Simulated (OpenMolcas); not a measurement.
# Ru²⁺ among point charges: CASSCF and CASPT2 levels and susceptibility, part 2 of 2

Aim: the splitting of the states of Ru²⁺ in the field of 6 point charges, its lowest levels with spin-orbit coupling and its magnetic susceptibility.

OpenMolcas 26.06; ANO-RCC-VDZP, DKH2, active space 6 electrons in 5 orbitals (4d), orbitals: per spin and parity. Surroundings: 6 point charges of -0.85 e arranged as a tetragonal octahedron (D4h), 1.97 Å from the ion, with the axial distance 2.187 Å.

## (7) CASPT2: IPEA 0.25, imaginary shift 0.1 (closed shells correlated: 4s 4p)

Contents of a.inp:

```
>>> COPY JOB001 $Project.JobIph
&CASPT2
Multistate=5 1 2 3 4 5
NoMult
Frozen=8 6
IPEA=0.25
Imaginary=0.1
MaxIter=60
WThr=0.0 0.3 0.05
PrWF=0.5
NoMix
>>> COPY JOB002 $Project.JobIph
&CASPT2
Multistate=45 1 2 3 4 5 6 7 8 9 10 11 12 13 14 15 16 17 18 19 20 21 22
23 24 25 26 27 28 29 30 31 32 33 34 35 36 37 38 39 40 41 42 43 44 45
NoMult
Frozen=8 6
IPEA=0.25
Imaginary=0.1
MaxIter=60
WThr=0.0 0.3 0.05
PrWF=0.5
NoMix
>>> COPY JOB003 $Project.JobIph
&CASPT2
Multistate=50 1 2 3 4 5 6 7 8 9 10 11 12 13 14 15 16 17 18 19 20 21 22
23 24 25 26 27 28 29 30 31 32 33 34 35 36 37 38 39 40 41 42 43 44 45 46
47 48 49 50
NoMult
Frozen=8 6
IPEA=0.25
Imaginary=0.1
MaxIter=60
WThr=0.0 0.3 0.05
PrWF=0.5
NoMix
```

Launch:

```bash
OMP_NUM_THREADS=1 MOLCAS_MEM=1689 MOLCAS_PROJECT=a pymolcas a.inp > a.log
```

Log:

```text
Orbital specifications:
      -----------------------

      Symmetry species                           1   2
                                                ag  au
      Frozen orbitals                            8   6
      Inactive orbitals                          1   3
      Active orbitals                            5   0
      Secondary orbitals                         7  13
      Deleted orbitals                           0   0
      Number of basis functions                 21  22
Type of calculation                        SS-CASPT2
      Fock operator                              state-specific
      IPEA shift                                 0.25
      Real shift                                 0.00
      Imaginary shift                            0.10
      The input orbitals will be transformed to quasi-canonical
Reference energy:       -4529.2252057060
      E2 (Non-variational):      -0.2944584119
      Shift correction:          -0.0001946035
      E2 (Variational):          -0.2946530155
      Total energy:           -4529.5198587215
      Residual norm:              0.0000001684
      Reference weight:           0.93559
      Contributions to the CASPT2 correlation energy
      Active & Virtual Only:         -0.0949442043
      One Inactive Excited:          -0.1342402406
      Two Inactive Excited:          -0.0652739670
Reference energy:       -4529.2252057060
      E2 (Non-variational):      -0.2944584119
      Shift correction:          -0.0001946035
      E2 (Variational):          -0.2946530155
      Total energy:           -4529.5198587215
      Residual norm:              0.0000001684
      Reference weight:           0.93559
      Contributions to the CASPT2 correlation energy
      Active & Virtual Only:         -0.0949442043
      One Inactive Excited:          -0.1342402406
      Two Inactive Excited:          -0.0652739670
::    CASPT2 Root  1     Total energy:  -4529.51985872
::    CASPT2 Root  2     Total energy:  -4529.51985872
::    CASPT2 Root  3     Total energy:  -4529.51342027
::    CASPT2 Root  4     Total energy:  -4529.49703046
::    CASPT2 Root  5     Total energy:  -4529.48120049
Orbital specifications:
      -----------------------

      Symmetry species                           1   2
                                                ag  au
      Frozen orbitals                            8   6
      Inactive orbitals                          1   3
      Active orbitals                            5   0
      Secondary orbitals                         7  13
      Deleted orbitals                           0   0
      Number of basis functions                 21  22
Type of calculation                        SS-CASPT2
      Fock operator                              state-specific
      IPEA shift                                 0.25
      Real shift                                 0.00
      Imaginary shift                            0.10
      The input orbitals will be transformed to quasi-canonical
Reference energy:       -4529.1646604458
      E2 (Non-variational):      -0.2985479930
      Shift correction:          -0.0001821467
      E2 (Variational):          -0.2987301397
      Total energy:           -4529.4633905856
      Residual norm:              0.0000001326
      Reference weight:           0.93572
      Contributions to the CASPT2 correlation energy
      Active & Virtual Only:         -0.0961831987
      One Inactive Excited:          -0.1359506521
      Two Inactive Excited:          -0.0664141421
Reference energy:       -4529.1646604457
      E2 (Non-variational):      -0.2985479965
      Shift correction:          -0.0001821468
      E2 (Variational):          -0.2987301433
      Total energy:           -4529.4633905890
      Residual norm:              0.0000001326
      Reference weight:           0.93572
      Contributions to the CASPT2 correlation energy
      Active & Virtual Only:         -0.0961831996
      One Inactive Excited:          -0.1359506559
      Two Inactive Excited:          -0.0664141410
::    CASPT2 Root  1     Total energy:  -4529.46339059
::    CASPT2 Root  2     Total energy:  -4529.46339059
::    CASPT2 Root  3     Total energy:  -4529.45642032
::    CASPT2 Root  4     Total energy:  -4529.45717346
::    CASPT2 Root  5     Total energy:  -4529.44721616
::    CASPT2 Root  6     Total energy:  -4529.44721616
::    CASPT2 Root  7     Total energy:  -4529.44367197
::    CASPT2 Root  8     Total energy:  -4529.44352898
::    CASPT2 Root  9     Total energy:  -4529.44352898
::    CASPT2 Root 10     Total energy:  -4529.43672717
::    CASPT2 Root 11     Total energy:  -4529.43871941
::    CASPT2 Root 12     Total energy:  -4529.43871941
::    CASPT2 Root 13     Total energy:  -4529.43367393
::    CASPT2 Root 14     Total energy:  -4529.43101810
::    CASPT2 Root 15     Total energy:  -4529.43509952
::    CASPT2 Root 16     Total energy:  -4529.43114376
::    CASPT2 Root 17     Total energy:  -4529.43114376
::    CASPT2 Root 18     Total energy:  -4529.42295861
::    CASPT2 Root 19     Total energy:  -4529.41865510
::    CASPT2 Root 20     Total energy:  -4529.41865510
::    CASPT2 Root 21     Total energy:  -4529.41826046
::    CASPT2 Root 22     Total energy:  -4529.41826046
::    CASPT2 Root 23     Total energy:  -4529.42076145
::    CASPT2 Root 24     Total energy:  -4529.41679909
::    CASPT2 Root 25     Total energy:  -4529.40740164
::    CASPT2 Root 26     Total energy:  -4529.40534831
::    CASPT2 Root 27     Total energy:  -4529.40535613
::    CASPT2 Root 28     Total energy:  -4529.40451680
::    CASPT2 Root 29     Total energy:  -4529.39846991
::    CASPT2 Root 30     Total energy:  -4529.39846991
Orbital specifications:
      -----------------------

      Symmetry species                           1   2
                                                ag  au
      Frozen orbitals                            8   6
      Inactive orbitals                          1   3
      Active orbitals                            5   0
      Secondary orbitals                         7  13
      Deleted orbitals                           0   0
      Number of basis functions                 21  22
Type of calculation                        SS-CASPT2
      Fock operator                              state-specific
      IPEA shift                                 0.25
      Real shift                                 0.00
      Imaginary shift                            0.10
      The input orbitals will be transformed to quasi-canonical
Reference energy:       -4529.1441459317
      E2 (Non-variational):      -0.2969984368
      Shift correction:          -0.0001745817
      E2 (Variational):          -0.2971730185
      Total energy:           -4529.4413189503
      Residual norm:              0.0000007372
      Reference weight:           0.93695
      Contributions to the CASPT2 correlation energy
      Active & Virtual Only:         -0.0957981557
      One Inactive Excited:          -0.1346931236
      Two Inactive Excited:          -0.0665071576
Reference energy:       -4529.1283432167
      E2 (Non-variational):      -0.3005033382
      Shift correction:          -0.0001918127
      E2 (Variational):          -0.3006951510
      Total energy:           -4529.4290383676
      Residual norm:              0.0000001013
      Reference weight:           0.93476
      Contributions to the CASPT2 correlation energy
      Active & Virtual Only:         -0.0952359863
      One Inactive Excited:          -0.1408682699
      Two Inactive Excited:          -0.0643990821
::    CASPT2 Root  1     Total energy:  -4529.44131895
::    CASPT2 Root  2     Total energy:  -4529.42903837
::    CASPT2 Root  3     Total energy:  -4529.42903837
::    CASPT2 Root  4     Total energy:  -4529.42303462
::    CASPT2 Root  5     Total energy:  -4529.41230574
::    CASPT2 Root  6     Total energy:  -4529.41117445
::    CASPT2 Root  7     Total energy:  -4529.41117445
::    CASPT2 Root  8     Total energy:  -4529.41039725
::    CASPT2 Root  9     Total energy:  -4529.40763945
::    CASPT2 Root 10     Total energy:  -4529.40413039
::    CASPT2 Root 11     Total energy:  -4529.39886865
::    CASPT2 Root 12     Total energy:  -4529.39886866
::    CASPT2 Root 13     Total energy:  -4529.39251098
::    CASPT2 Root 14     Total energy:  -4529.39313016
::    CASPT2 Root 15     Total energy:  -4529.39301678
::    CASPT2 Root 16     Total energy:  -4529.38645081
::    CASPT2 Root 17     Total energy:  -4529.38645081
::    CASPT2 Root 18     Total energy:  -4529.38832977
::    CASPT2 Root 19     Total energy:  -4529.38076092
::    CASPT2 Root 20     Total energy:  -4529.38063228
::    CASPT2 Root 21     Total energy:  -4529.38267971
::    CASPT2 Root 22     Total energy:  -4529.38267971
::    CASPT2 Root 23     Total energy:  -4529.37930896
::    CASPT2 Root 24     Total energy:  -4529.38044820
::    CASPT2 Root 25     Total energy:  -4529.38044820
::    CASPT2 Root 26     Total energy:  -4529.36733818
::    CASPT2 Root 27     Total energy:  -4529.36498083
::    CASPT2 Root 28     Total energy:  -4529.36175520
::    CASPT2 Root 29     Total energy:  -4529.35575907
::    CASPT2 Root 30     Total energy:  -4529.35575907
```

Time for this run: 6.9 s (1 thread of AMD EPYC 7R13 (Zen 3), shared host).

SS-CASPT2: lowest energy less the reference's lowest, -0.2947 hartree; reference weights 0.922 to 0.937.

States without spin-orbit coupling:

```
state  degeneracy  E (cm-1)  free-ion L (%)
   5E           2         0         D (100)
  5B2           1      1413         D (100)
  5A1           1      5010         D (100)
  5B1           1      8485         D (100)
   3E           2     12393          H (56)
  3B2           1     13758          H (50)
  3A2           1     13923          H (58)
   3E           2     15943          H (79)
  3A2           1     16721          H (63)
   3E           2     16752          H (65)
  1A1           1     17237          G (49)
   3E           2     17808          G (58)
  3B1           1     18245          H (57)
  3A2           1     18602          P (51)
  3B2           1     18915          G (49)
   3E           2     19471          G (45)
  3A1           1     19498          H (84)
   1E           2     19933          I (63)
  1A2           1     21250          I (67)
  3B1           1     21267          F (84)
  3B2           1     21749          F (79)
   3E           2     22212          F (38)
   3E           2     22298          F (48)
  3A1           1     22619          G (86)
```

With spin-orbit coupling:

| E (cm-1) | Degeneracy | Label | 2S+1 | g |
| --- | --- | --- | --- | --- |
| 0 | 2 | E | 5 | 0.00 0.00 9.43 |
| 44 | 1 | B2 | 5 |  |
| 170 | 1 | B1 | 5 |  |
| 310 | 2 | E | 5 | 0.00 0.00 1.62 |
| 460 | 1 | A1 | 5 |  |
| 830 | 1 | A2 | 5 |  |
| 1070 | 2 | E | 5 | 0.00 0.00 5.77 |
| 1830 | 1 | A1 | 5 |  |
| 1850 | 1 | A2 | 5 |  |
| 2160 | 2 | E | 5 | 0.00 0.00 4.54 |
| 2240 | 1 | B2 | 5 |  |
| 5700 | 2 |  | 5 | 0.00 0.00 7.95 |
| 5770 | 2 | E | 5 | 0.00 0.00 3.98 |
| 5780 | 1 | A1 | 5 |  |
| 9100 | 1 | B1 | 5 |  |
| 9120 | 2 | E | 5 | 0.00 0.00 3.36 |
| 9160 | 1 | A1 | 5 |  |
| 9170 | 1 | A2 | 5 |  |
| 12220 | 1 | B1 | 3 |  |
| 12490 | 1 | B2 | 3 |  |
| 12650 | 1 | A1 | 3 |  |
| 12790 | 2 | E | 3 | 0.00 0.00 2.57 |
| 13690 | 1 | A2 | 3 |  |
| 13910 | 1 | A1 | 3 |  |

Powder χT (cm³ K/mol): 2.85 at 2 K, 2.96 at 5 K, 3.14 at 10 K, 3.42 at 20 K, 3.75 at 50 K, 4.00 at 100 K, 4.14 at 150 K, 4.22 at 200 K, 4.26 at 250 K, 4.29 at 300 K.

## (8) The methods side by side

A. CASSCF
B. SS-CASPT2, IPEA 0.25, imaginary shift 0.1 (closed shells correlated: 4s 4p)

```csv
method,ground state,first state of that spin (cm-1),first gap with spin-orbit (cm-1),χT at 300 K
A,5E,5B2 1357,38.6,4.33
B,5E,5B2 1413,43.7,4.29
```

## (9) Outcome

The summary covers parts 1 to 2.

| quantity | value |
| --- | --- |
| method | SS-CASPT2, IPEA 0.25, imaginary shift 0.1 (closed shells correlated: 4s 4p) |
| spin-free ground state | 5E, 2-fold in its orbital part |
| first state of the same spin within the active space | 5B2 at 1410 cm⁻¹ |
| lowest level | 2-fold E, g = 0.00, 0.00, 9.43 |
| next level | 43.7 cm⁻¹ |
| χT at 300 K | 4.29 cm³ K/mol |
| effective moment at 300 K | 5.86 μB |

Cost by method:

```csv
method,time of its own steps,time with the reference
A. CASSCF,28 s,28 s
"B. SS-CASPT2, IPEA 0.25, imaginary shift 0.1, +4s 4p",6.9 s,35 s
```

Times are of one thread on a shared host.

What this shows: The spin-free ground state (5E) comes to 100 % from free-ion D terms and keeps the highest spin of the shell. χT at 300 K is 4.29, against 3.01 cm³ K/mol for the spin alone, so orbital moment adds to it. An active space of the d shell alone favours high spin; real ions in strong fields can be low spin. The field of point charges can differ much from that of real complexes. With metal d orbitals alone active, the gaps between spin states are rough; where two lie within a few thousand cm-1, their order is open. This is an electrostatic model: the charges have no orbitals.
